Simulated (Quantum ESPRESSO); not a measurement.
# SnPt (P1) in Quantum ESPRESSO: reference runs

Reference runs on SnPt: the cell as given.

Everything below comes from runs of Quantum ESPRESSO 7.5. Logs are shortened: lines on timing, memory, paths and dates and some standing lists are left out, and cuts for length are marked.

### Step 1. Starting point

The typed cell holds 4 atoms: a = 4.114 Å, b = 4.097 Å, c = 5.512 Å, α = 90.59°, β = 89.86°, γ = 120.11°.

### Step 2. Single point, PBE

Input file pw.in:

```
&CONTROL
  calculation = 'scf'
  prefix = 'pwscf'
  outdir = './tmp'
  pseudo_dir = './pseudo'
  tprnfor = .true.
  tstress = .true.
  disk_io = 'low'
/
&SYSTEM
  ibrav = 0
  nat = 4
  ntyp = 2
  ecutwfc = 60
  ecutrho = 480
  nbnd = 40
  occupations = 'smearing'
  smearing = 'fd'
  degauss = 0.00367493
/
&ELECTRONS
  conv_thr = 8d-10
  electron_maxstep = 120
  mixing_beta = 0.5
/
ATOMIC_SPECIES
Sn   118.7100 Sn_pbe_v1.uspp.F.UPF
Pt   195.0840 pt_pbe_v1.4.uspp.F.UPF
CELL_PARAMETERS angstrom
   4.1141460200    0.0010017300    0.0050815800
  -2.0562054900    3.5433620100   -0.0213729700
   0.0067407000   -0.0288454000    5.5123851100
ATOMIC_POSITIONS crystal
Sn     0.3353049000    0.6672601300    0.2460735000
Sn     0.6632284600    0.3259639500    0.7538441200
Pt     0.0045806300    0.0026687900    0.0027686300
Pt     0.9968860100    0.0041071300    0.4973137500
K_POINTS automatic
8 8 5 0 0 0
```

Input file pp_density.in:

```
&INPUTPP
  prefix = 'pwscf'
  outdir = './tmp'
  filplot = 'density.dat'
  plot_num = 0
/
&PLOT
  nfile = 1
  filepp(1) = 'density.dat'
  iflag = 3
  output_format = 6
  fileout = 'density.cube'
/
```

Input file pp_potential.in:

```
&INPUTPP
  prefix = 'pwscf'
  outdir = './tmp'
  filplot = 'potential.dat'
  plot_num = 11
/
&PLOT
  nfile = 1
  filepp(1) = 'potential.dat'
  iflag = 3
  output_format = 6
  fileout = 'potential.cube'
/
```

Potentials or basis: SSSP 1.3 efficiency PBE.

Run with:

```
OMP_NUM_THREADS=1 pw.x -in pw.in > pw.out
OMP_NUM_THREADS=1 pp.x -in pp_density.in > pp_density.out
OMP_NUM_THREADS=1 pp.x -in pp_potential.in > pp_potential.out
```

pw.out:

```text
This program is part of the open-source Quantum ESPRESSO suite
     for quantum simulation of materials; please cite
[... 6 lines left out ...]
     --------------------
     sticks:   dense  smooth     PW     G-vecs:    dense   smooth      PW
     Sum        1979     999    309                96279    34001    5835

     Using Slab Decomposition

     bravais-lattice index     =            0
     lattice parameter (alat)  =       7.7746  a.u.
     unit-cell volume          =     542.3504 (a.u.)^3
     number of atoms/cell      =            4
     number of atomic types    =            2
     number of electrons       =        60.00
     number of Kohn-Sham states=           40
     kinetic-energy cutoff     =      60.0000  Ry
     charge density cutoff     =     480.0000  Ry
     scf convergence threshold =      8.0E-10
     mixing beta               =       0.5000
     number of iterations used =            8  plain     mixing
     Exchange-correlation=  SLA  PW   PBX  PBC
                           (   1   4   3   4   0   0   0)

     celldm(1)=   7.774615  celldm(2)=   0.000000  celldm(3)=   0.000000
     celldm(4)=   0.000000  celldm(5)=   0.000000  celldm(6)=   0.000000

     crystal axes: (cart. coord. in units of alat)
               a(1) = (   0.999999   0.000243   0.001235 )
               a(2) = (  -0.499789   0.861262  -0.005195 )
               a(3) = (   0.001638  -0.007011   1.339860 )

     reciprocal axes: (cart. coord. in units 2 pi/alat)
               b(1) = (  0.999857  0.580226  0.001814 )
               b(2) = ( -0.000290  1.160955  0.006075 )
               b(3) = ( -0.000923  0.003966  0.746368 )

     PseudoPot. # 1 for Sn read from file:
     Sn_pbe_v1.uspp.F.UPF
     Pseudo is Ultrasoft + core correction, Zval = 14.0
     Generated by new atomic code, or converted to UPF format
     Using radial grid of  891 points,  6 beta functions with:
                l(1) =   0
                l(2) =   0
                l(3) =   1
                l(4) =   1
                l(5) =   2
                l(6) =   2
     Q(r) pseudized with  6 coefficients,  rinner =    1.200   1.200   1.200
                                                       1.200   1.200

     PseudoPot. # 2 for Pt read from file:
     pt_pbe_v1.4.uspp.F.UPF
     Pseudo is Ultrasoft + core correction, Zval = 16.0
     Generated by new atomic code, or converted to UPF format
     Using radial grid of  985 points,  6 beta functions with:
                l(1) =   0
                l(2) =   0
                l(3) =   1
                l(4) =   1
                l(5) =   2
                l(6) =   2
     Q(r) pseudized with  8 coefficients,  rinner =    1.300   1.300   1.300
                                                       1.300   1.300

     atomic species   valence    mass     pseudopotential
     Sn               14.00   118.71000     Sn( 1.00)
     Pt               16.00   195.08400     Pt( 1.00)

     No symmetry found

   Cartesian axes

     site n.     atom                  positions (alat units)
         1        Sn     tau(   1) = (   0.0022187   0.5730424   0.3266518  )
         2        Sn     tau(   2) = (   0.5015499   0.2756166   1.0091716  )
         3        Pt     tau(   3) = (   0.0032513   0.0022802   0.0037014  )
         4        Pt     tau(   4) = (   0.9956473   0.0002932   0.6675409  )

     number of k points=   162  Fermi-Dirac smearing, width (Ry)=  0.0037

     Number of k-points >= 100: set verbosity='high' to print them.

     Dense  grid:    96279 G-vectors     FFT dimensions: (  60,  54,  75)

     Smooth grid:    34001 G-vectors     FFT dimensions: (  40,  40,  54)

     Initial potential from superposition of free atoms

     starting charge      56.9999, renormalised to      60.0000

     negative rho (up, down):  3.873E-01 0.000E+00
     Starting wfcs are   42 randomized atomic wfcs

     Self-consistent Calculation

     iteration #  1     ecut=    60.00 Ry     beta= 0.50
     Davidson diagonalization with overlap
     ethr =  1.00E-02,  avg # of iterations =  5.3

     negative rho (up, down):  3.457E-01 0.000E+00

     total energy              =    -745.66436836 Ry
     estimated scf accuracy    <       6.57484916 Ry

     iteration #  2     ecut=    60.00 Ry     beta= 0.50
     Davidson diagonalization with overlap
     ethr =  1.00E-02,  avg # of iterations =  2.0

     negative rho (up, down):  3.542E-01 0.000E+00

     total energy              =    -747.50064831 Ry
     estimated scf accuracy    <       3.14961888 Ry

     iteration #  3     ecut=    60.00 Ry     beta= 0.50
     Davidson diagonalization with overlap
     ethr =  5.25E-03,  avg # of iterations =  2.0

     negative rho (up, down):  3.503E-01 0.000E+00

     total energy              =    -748.03339532 Ry
     estimated scf accuracy    <       0.01845482 Ry

     iteration #  4     ecut=    60.00 Ry     beta= 0.50
     Davidson diagonalization with overlap
     ethr =  3.08E-05,  avg # of iterations =  6.1

     negative rho (up, down):  3.491E-01 0.000E+00

     total energy              =    -748.03541924 Ry
     estimated scf accuracy    <       0.00422163 Ry

     iteration #  5     ecut=    60.00 Ry     beta= 0.50
     Davidson diagonalization with overlap
     ethr =  7.04E-06,  avg # of iterations =  2.5

     negative rho (up, down):  3.489E-01 0.000E+00

     total energy              =    -748.03550396 Ry
     estimated scf accuracy    <       0.00569000 Ry

     iteration #  6     ecut=    60.00 Ry     beta= 0.50
     Davidson diagonalization with overlap
     ethr =  7.04E-06,  avg # of iterations =  2.0

     negative rho (up, down):  3.489E-01 0.000E+00

     total energy              =    -748.03625404 Ry
     estimated scf accuracy    <       0.00020585 Ry

     iteration #  7     ecut=    60.00 Ry     beta= 0.50
     Davidson diagonalization with overlap
     ethr =  3.43E-07,  avg # of iterations =  2.1

     negative rho (up, down):  3.490E-01 0.000E+00

     total energy              =    -748.03628288 Ry
     estimated scf accuracy    <       0.00001752 Ry

     iteration #  8     ecut=    60.00 Ry     beta= 0.50
     Davidson diagonalization with overlap
     ethr =  2.92E-08,  avg # of iterations =  2.0

     negative rho (up, down):  3.490E-01 0.000E+00

     total energy              =    -748.03628534 Ry
     estimated scf accuracy    <       0.00001327 Ry

     iteration #  9     ecut=    60.00 Ry     beta= 0.50
     Davidson diagonalization with overlap
     ethr =  2.21E-08,  avg # of iterations =  2.0

     negative rho (up, down):  3.490E-01 0.000E+00

     total energy              =    -748.03628676 Ry
     estimated scf accuracy    <       0.00000038 Ry

     iteration # 10     ecut=    60.00 Ry     beta= 0.50
     Davidson diagonalization with overlap
     ethr =  6.35E-10,  avg # of iterations =  2.0

     negative rho (up, down):  3.490E-01 0.000E+00

     total energy              =    -748.03628688 Ry
     estimated scf accuracy    <       0.00000006 Ry

     iteration # 11     ecut=    60.00 Ry     beta= 0.50
     Davidson diagonalization with overlap
     ethr =  1.01E-10,  avg # of iterations =  2.0

     negative rho (up, down):  3.490E-01 0.000E+00

     total energy              =    -748.03628689 Ry
     estimated scf accuracy    <          9.3E-10 Ry

     iteration # 12     ecut=    60.00 Ry     beta= 0.50
     Davidson diagonalization with overlap
     ethr =  1.55E-12,  avg # of iterations =  2.7

     negative rho (up, down):  3.490E-01 0.000E+00

     End of self-consistent calculation

     Number of k-points >= 100: set verbosity='high' to print the bands.

     the Fermi energy is    15.9713 ev

!    total energy              =    -748.03628689 Ry
     estimated scf accuracy    <          4.4E-11 Ry
     smearing contrib. (-TS)   =      -0.00063034 Ry
     internal energy E=F+TS    =    -748.03565655 Ry

     The total energy is F=E-TS. E is the sum of the following terms:
     one-electron contribution =    -187.79640557 Ry
     hartree contribution      =     140.92020858 Ry
     xc contribution           =    -209.29797003 Ry
     ewald contribution        =    -491.86148953 Ry

     convergence has been achieved in  12 iterations

     negative rho (up, down):  3.490E-01 0.000E+00

     Forces acting on atoms (cartesian axes, Ry/au):

     atom    1 type  1   force =    -0.00321043    0.00449306    0.00890735
     atom    2 type  1   force =    -0.00137929    0.00956776   -0.00806491
     atom    3 type  2   force =    -0.00101755   -0.00738762   -0.01487636
     atom    4 type  2   force =     0.00560728   -0.00667319    0.01403392

     Total force =     0.028604     Total SCF correction =     0.000005

     Computing stress (Cartesian axis) and pressure

     negative rho (up, down):  3.490E-01 0.000E+00
          total   stress  (Ry/bohr**3)                   (kbar)     P=       51.94
   0.00042588   0.00000575  -0.00001536           62.65        0.85       -2.26
   0.00000575   0.00041041   0.00005151            0.85       60.37        7.58
  -0.00001536   0.00005151   0.00022298           -2.26        7.58       32.80

=------------------------------------------------------------------------------=
   JOB DONE.
=------------------------------------------------------------------------------=
```

Wall time 6.1 min (1 thread of Intel Xeon 6975P-C (Granite Rapids), shared host); peak memory 0.79 GiB.

Results:

* Free energy: -10177.5522 eV
* Pressure: 5.2 GPa
* Largest force: 0.428 eV/Å
* Band gap on the k mesh: none (metal or under the smearing width)

Forces on the atoms (eV/Å):
```
Sn  -0.083  0.116  0.229
Sn  -0.035  0.246 -0.207
Pt  -0.026 -0.190 -0.382
Pt   0.144 -0.172  0.361
```

Stress tensor (GPa, compression positive):
```
 6.26  0.08 -0.23
 0.08  6.04  0.76
-0.23  0.76  3.28
```

Levels at points of the mesh, in eV from the Fermi level:
```csv
k point,band 28,band 29,band 30,band 31,band 32,band 33
"(0.00, 0.00, 0.00)",-2.05,0.99,1.74,1.88,3.85,4.71
"(0.00, -0.50, 0.00)",-2.09,-2.04,-1.80,-1.46,1.01,2.41
"(-0.50, 0.00, 0.00)",-2.09,-2.02,-1.87,-1.39,1.00,2.43
"(-0.50, -0.50, 0.00)",-2.08,-2.03,-1.84,-1.40,1.00,2.43
```
